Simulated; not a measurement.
# C₃H₉ClTi: single points with varied inputs, part 2 of 2

Gaussian basis; the settings change from run to run. Earlier steps stand in the parts before.

### 6 PBE-QIDH/6-31G

Options: atoms shaken by 0.03 Å, high accuracy.

Contents of in.yaml:

```yaml
crystal:
  periodic: [false, false, false]
  atoms:
    - {symbol: C, position_ang: [-1.796045, 0.630260, -0.104354]}
    - {symbol: Ti, position_ang: [0.145387, 0.307346, -0.462836]}
    - {symbol: C, position_ang: [1.226979, 0.711868, 1.244990]}
    - {symbol: C, position_ang: [0.395747, -1.740645, -0.806165]}
    - {symbol: Cl, position_ang: [0.931942, 1.556069, -2.154836]}
    - {symbol: H, position_ang: [-2.380221, 0.638345, -0.988487]}
    - {symbol: H, position_ang: [-2.150722, -0.116369, 0.646562]}
    - {symbol: H, position_ang: [-1.907270, 1.630260, 0.311247]}
    - {symbol: H, position_ang: [2.266753, 0.350600, 1.174476]}
    - {symbol: H, position_ang: [0.656193, 0.248970, 2.151353]}
    - {symbol: H, position_ang: [1.254985, 1.751598, 1.448537]}
    - {symbol: H, position_ang: [0.175193, -2.227740, 0.098778]}
    - {symbol: H, position_ang: [1.367158, -1.907107, -1.137498]}
    - {symbol: H, position_ang: [-0.312791, -2.007170, -1.617919]}
basis:
  gaussian: {orbitals: 6-31G}
hamiltonian: {xc: {name: PBE-QIDH}}
accuracy: high
output: {forces: true}
```

The run is started by

```bash
$ dft run in.yaml --threads 4 --pin off --events-out ev --progress --plain --max-ram 11315MiB
```

What it wrote:

```text
Functional definition: PBE-QIDH
  name "PBE-QIDH"
  cite "Brémond, Sancho-García, Pérez-Jiménez & Adamo, J. Chem. Phys. 141, 031101 (2014) doi:10.1063/1.4890314"
  cite "Perdew, Burke & Ernzerhof, Phys. Rev. Lett. 77, 3865 (1996) doi:10.1103/PhysRevLett.77.3865"
  parameter a = 3^(-1/3)
  parameter c = 1/3
  exchange = (1 - a)*pbe_x + a*exact_x
  correlation = (1 - c)*pbe_c + c*(mp2_os + mp2_ss)
2362 factors; integrals over basis functions are off by at most 4.3e-9 eV
mean field evaluation 1: about -38851.8747 eV, gradient 5.9e1 eV
mean field evaluation 2: about -38851.8711 eV, gradient 5.9e1 eV
mean field evaluation 4: about -38861.1803 eV, gradient 1.4e1 eV
mean field evaluation 8: about -38861.6956 eV, gradient 2.7e-1 eV
mean field evaluation 16: about -38861.6964 eV, gradient 1.5e-4 eV
mean field -38861.69638753 eV, -1428.1410008379 hartree, gradient 5.4e-8 eV, S^2 0.000000; 0 other end points of the search recorded, 0 dependent functions left out
13 core orbitals not correlated: weight in the atoms' cores, before any rotation towards them, 1.000 or more for the frozen orbitals, at most 0.000 for the correlated occupied ones
reference -38861.69639022 eV, -1428.1410009368 hartree; 20, 20 occupied and 54, 54 virtual orbitals, 2362 factors
second order -18.36269643 eV of doubles, -0.00000000 eV of singles
the calculation of the forces begins
Total energy: -38867.81728903 eV, -1428.3659398191 hartree
Atom 0 at    -1.796045     0.630260    -0.104354 Å, force    -0.224167    -0.105180     1.512387 eV/Å
Atom 1 at     0.145387     0.307346    -0.462836 Å, force     1.035381    -0.548778    -0.112596 eV/Å
Atom 2 at     1.226979     0.711868     1.244990 Å, force    -0.903412    -1.694209     1.320291 eV/Å
Atom 3 at     0.395747    -1.740645    -0.806165 Å, force    -2.008449     1.813325    -1.162460 eV/Å
Atom 4 at     0.931942     1.556069    -2.154836 Å, force     0.001176     0.048162    -0.128322 eV/Å
Atom 5 at    -2.380221     0.638345    -0.988487 Å, force    -0.757166    -0.442783    -1.103218 eV/Å
Atom 6 at    -2.150722    -0.116369     0.646562 Å, force     0.091931     0.408259    -0.594794 eV/Å
Atom 7 at    -1.907270     1.630260     0.311247 Å, force     0.127318     0.274855     0.391066 eV/Å
Atom 8 at     2.266753     0.350600     1.174476 Å, force    -0.409501    -0.171868     0.112264 eV/Å
Atom 9 at     0.656193     0.248970     2.151353 Å, force     1.102409     0.402458    -1.516997 eV/Å
Atom 10 at     1.254985     1.751598     1.448537 Å, force     0.029201     1.455201     0.048916 eV/Å
Atom 11 at     0.175193    -2.227740     0.098778 Å, force    -0.332485    -0.954235     1.282247 eV/Å
Atom 12 at     1.367158    -1.907107    -1.137498 Å, force     2.040512    -0.457998    -0.535669 eV/Å
Atom 13 at    -0.312791    -2.007170    -1.617919 Å, force     0.207251    -0.027210     0.486885 eV/Å
Dipole moment:    -0.269060    -0.273838     0.458170 e Å
```

Wall time 21 s (4 threads of Arm Neoverse V1, shared host); peak memory 0.55 GiB.

Largest force 2.945 eV/Å, dipole 2.87 D.

### 7 BLYP/6-31G*

Options: multiplicity 3.

Contents of in.yaml:

```yaml
crystal:
  periodic: [false, false, false]
  atoms:
    - {symbol: C, position_ang: [-1.790433, 0.658100, -0.068154]}
    - {symbol: Ti, position_ang: [0.194275, 0.321732, -0.450333]}
    - {symbol: C, position_ang: [1.211873, 0.732320, 1.280034]}
    - {symbol: C, position_ang: [0.401189, -1.686365, -0.800973]}
    - {symbol: Cl, position_ang: [0.925372, 1.535285, -2.145781]}
    - {symbol: H, position_ang: [-2.376152, 0.583969, -0.989939]}
    - {symbol: H, position_ang: [-2.151496, -0.086536, 0.650187]}
    - {symbol: H, position_ang: [-1.919686, 1.659198, 0.357116]}
    - {symbol: H, position_ang: [2.232156, 0.340132, 1.209656]}
    - {symbol: H, position_ang: [0.700482, 0.253331, 2.122586]}
    - {symbol: H, position_ang: [1.256206, 1.812499, 1.451681]}
    - {symbol: H, position_ang: [0.202979, -2.237378, 0.125286]}
    - {symbol: H, position_ang: [1.415155, -1.912849, -1.145688]}
    - {symbol: H, position_ang: [-0.315018, -2.002639, -1.566978]}
basis:
  gaussian: {orbitals: "6-31G*"}
magnetization: {spin_polarized: true, initial_magnetization: 2}
hamiltonian: {xc: {name: BLYP}}
```

Same command.

What it wrote:

```text
Functional definition: BLYP
  name "BLYP"
  cite "Becke, Phys. Rev. A 38, 3098 (1988) doi:10.1103/PhysRevA.38.3098"
  cite "Lee, Yang & Parr, Phys. Rev. B 37, 785 (1988) doi:10.1103/PhysRevB.37.785"
  parameter beta = 0.0042
  parameter a = 0.04918
  parameter b = 0.132
  parameter c = 0.2533
  parameter d = 0.349
  exchange = b88_x(beta = beta)
  correlation = lyp_c(a = a, b = b, c = c, d = d)
1538 factors; their error is unknown
mean field evaluation 1: about -38862.4624 eV, gradient 7.1e1 eV
mean field evaluation 2: about -38762.9891 eV, gradient 1.3e2 eV
mean field evaluation 4: about -38885.8563 eV, gradient 2.7e1 eV
mean field evaluation 8: about -38889.5162 eV, gradient 1.2e1 eV
mean field evaluation 16: about -38890.4163 eV, gradient 4.6e0 eV
mean field evaluation 32: about -38890.4978 eV, gradient 8.0e-4 eV
mean field evaluation 64: about -38890.3959 eV, gradient 3.9e0 eV
mean field evaluation 96: about -38889.5602 eV, gradient 3.9e0 eV
mean field evaluation 128: about -38890.4979 eV, gradient 5.9e-2 eV
mean field evaluation 160: about -38888.2791 eV, gradient 1.1e1 eV
mean field evaluation 192: about -38888.2446 eV, gradient 5.1e0 eV
mean field evaluation 224: about -38889.9540 eV, gradient 2.2e0 eV
mean field evaluation 256: about -38890.4842 eV, gradient 1.4e-1 eV
mean field evaluation 288: about -38890.4659 eV, gradient 1.3e-1 eV
mean field evaluation 320: about -38890.0503 eV, gradient 3.0e-1 eV
mean field evaluation 352: about -38890.4840 eV, gradient 1.6e0 eV
mean field -38890.49789363 eV, -1429.1994366648 hartree, gradient 1.6e-6 eV, S^2 2.002517; 28 other end points of the search recorded, 0 dependent functions left out
reference -38890.49838276 eV, -1429.1994546398 hartree; 34, 32 occupied and 84, 86 virtual orbitals, 1538 factors
Total energy: -38890.49838276 eV, -1429.1994546398 hartree
```

Wall time 59 s (4 threads of Arm Neoverse V1, shared host); peak memory 0.37 GiB.

⟨S²⟩ 2.003.

### 8 HSE06/cc-pVTZ-DK

Set apart from the defaults: multiplicity 3, a point charge of 0.50 e beside it, D4 dispersion, the search for lower states set to off.

in.yaml: that of step 7 with these lines changed.

```diff
@@ -18,4 +18,5 @@
 basis:
-  gaussian: {orbitals: "6-31G*"}
+  gaussian: {orbitals: cc-pVTZ-DK, point_charges: [{charge: 0.50, position_ang: [5.522, -0.322, 0.749]}]}
 magnetization: {spin_polarized: true, initial_magnetization: 2}
-hamiltonian: {xc: {name: BLYP}}
+hamiltonian: {xc: {name: HSE06}, dispersion: d4}
+scf: {lower_state_search: off}
```

Same command.

What it wrote:

```text
Functional definition: HSE06
  name "HSE06"
  cite "Heyd, Scuseria & Ernzerhof, J. Chem. Phys. 118, 8207 (2003) doi:10.1063/1.1564060"
  cite "Krukau, Vydrov, Izmaylov & Scuseria, J. Chem. Phys. 125, 224106 (2006) doi:10.1063/1.2404663"
  cite "Heyd & Scuseria, J. Chem. Phys. 120, 7274 (2004) doi:10.1063/1.1668634"
  cite "Ernzerhof & Perdew, J. Chem. Phys. 109, 3313 (1998) doi:10.1063/1.476928"
  cite "Perdew, Burke & Ernzerhof, Phys. Rev. Lett. 77, 3865 (1996) doi:10.1103/PhysRevLett.77.3865"
  parent pbe
  parameter a = 0.25
  parameter omega = 0.11/bohr
  # The whole range is PBE's own exchange, as in plane waves. The composition of these papers is wPBEh.
  exchange = pbe_x - a*pbe_x_sr(omega) + a*exact_x_sr(omega)
  correlation = pbe_c
these checks for a lower state are left out or cut short: stability, starts, cluster_reference, orbital_swaps, neighbouring_geometries, increment
1944 factors; their error is unknown
141 factors; integrals over basis functions are off by at most 4.0e-7 eV
mean field evaluation 1: about -39014.6064 eV, gradient 6.9e1 eV
mean field evaluation 2: about -38910.6004 eV, gradient 1.3e2 eV
mean field evaluation 4: about -39037.8476 eV, gradient 2.2e1 eV
mean field evaluation 8: about -39040.0962 eV, gradient 3.3e0 eV
mean field evaluation 16: about -39040.1628 eV, gradient 3.3e-1 eV
mean field evaluation 32: about -39040.4703 eV, gradient 2.2e-6 eV
mean field -39040.47027061 eV, -1434.7108198636 hartree, gradient 2.3e-6 eV, S^2 2.009101; 0 other end points of the search recorded, 0 dependent functions left out
reference -39040.47033868 eV, -1434.7108223651 hartree; 34, 32 occupied and 284, 286 virtual orbitals, 1944 factors
Total energy: -39040.72578392 eV, -1434.7202098048 hartree
Relativity: scalar
Checks for a lower state left out: stability, starts, cluster_reference, orbital_swaps, neighbouring_geometries, increment
```

Run time: 36 s. Hardware: 4 threads of Arm Neoverse V1, shared host; peak memory 1.7 GiB.

⟨S²⟩ 2.009.

### 9 wB97X/cc-pVDZ

in.yaml: that of step 8 with these lines changed.

```diff
@@ -18,5 +18,3 @@
 basis:
-  gaussian: {orbitals: cc-pVTZ-DK, point_charges: [{charge: 0.50, position_ang: [5.522, -0.322, 0.749]}]}
-magnetization: {spin_polarized: true, initial_magnetization: 2}
-hamiltonian: {xc: {name: HSE06}, dispersion: d4}
-scf: {lower_state_search: off}
+  gaussian: {orbitals: cc-pVDZ}
+hamiltonian: {xc: {name: wB97X}}
```

Same command.

What it wrote:

```text
Functional definition: wB97X
  name "wB97X"
  cite "Chai & Head-Gordon, J. Chem. Phys. 128, 084106 (2008) doi:10.1063/1.2834918"
  cite "Becke, J. Chem. Phys. 107, 8554 (1997) doi:10.1063/1.475007"
  parameter omega = 0.3/bohr
  parameter cx = 0.157706
  parameter cx1 = 0.726479
  parameter cx2 = 1.04760
  parameter cx3 = -5.70635
  parameter cx4 = 13.2794
  parameter css1 = -4.33879
  parameter css2 = 18.2308
  parameter css3 = -31.7430
  parameter css4 = 17.2901
  parameter cos1 = 2.37031
  parameter cos2 = -11.3995
  parameter cos3 = 6.58405
  parameter cos4 = -3.78132
  # The coefficients of nought are those of the uniform gas.
  exchange = spin_sum(e_x_unif_sr(omega)*poly(b97_u_x, 1 - cx, cx1, cx2, cx3, cx4)) + cx*exact_x_sr(omega)
      + exact_x_lr(omega)
  correlation = spin_sum(e_c_pw_same_spin*poly(b97_u_same, 1, css1, css2, css3, css4))
      + integral(e_c_pw_opposite_spin*poly(b97_u_opposite, 1, cos1, cos2, cos3, cos4))
1855 factors; their error is unknown
453 factors; integrals over basis functions are off by at most 5.5e-6 eV
mean field evaluation 1: about -38887.5443 eV, gradient 6.0e1 eV
mean field evaluation 2: about -38871.6004 eV, gradient 1.1e2 eV
mean field evaluation 4: about -38896.5206 eV, gradient 6.1e0 eV
mean field evaluation 8: about -38896.6233 eV, gradient 1.1e-1 eV
mean field evaluation 16: about -38896.6375 eV, gradient 6.6e-4 eV
mean field -38896.63754068 eV, -1429.4250645322 hartree, gradient 1.5e-5 eV, S^2 0.000000; 0 other end points of the search recorded, 0 dependent functions left out
reference -38896.63747210 eV, -1429.4250620119 hartree; 33, 33 occupied and 115, 115 virtual orbitals, 1855 factors
Total energy: -38896.63747210 eV, -1429.4250620119 hartree
```

It took 9 s on 4 threads of Arm Neoverse V1, shared host; peak memory 0.54 GiB.

### 10 The runs in one table

```tsv
level	charge	multiplicity	geometry	functions	energy (eV)	time
PBE0/def2-TZVPP	0	1	shaken	325	-38879.839	13 s
SVWN5/def2-TZVPD	0	1	relaxed	286	-38772.326	3 s
SPW92/aug-cc-pVDZ	0	1	relaxed	236	-38770.758	7 s
LC-wPBE/STO-3G	-1	2	relaxed	51	-38471.845	9.5 s
PBE-QIDH/6-31G	0	1	shaken	87	-38867.817	21 s
BLYP/6-31G*	0	3	relaxed	118	-38890.498	59 s
HSE06/cc-pVTZ-DK	0	3	relaxed, point charge	318	-39040.726	36 s
wB97X/cc-pVDZ	0	1	relaxed	148	-38896.637	9 s
```

### 11 Summary of results

What follows sums up all 2 parts.

| quantity | value |
| --- | --- |
| runs | 8 |
| quickest | SVWN5/def2-TZVPD, 3 s |
| slowest | BLYP/6-31G*, 59 s |
| spread of total energies, same state and geometry | 125.9 eV |

In words: BLYP/6-31G* took 19 times as long as SVWN5/def2-TZVPD. The jobs differ in tasks and options as well as level. Total energies at one charge and spin differ by 126 eV between levels, so only differences within one level mean anything. At the PBE0-D4/def2-TZVP geometry and in the same state, the sound runs without point charges leave forces up to 0.80 eV/Å (SPW92/aug-cc-pVDZ), against 7.0 eV/Å where the atoms were moved.
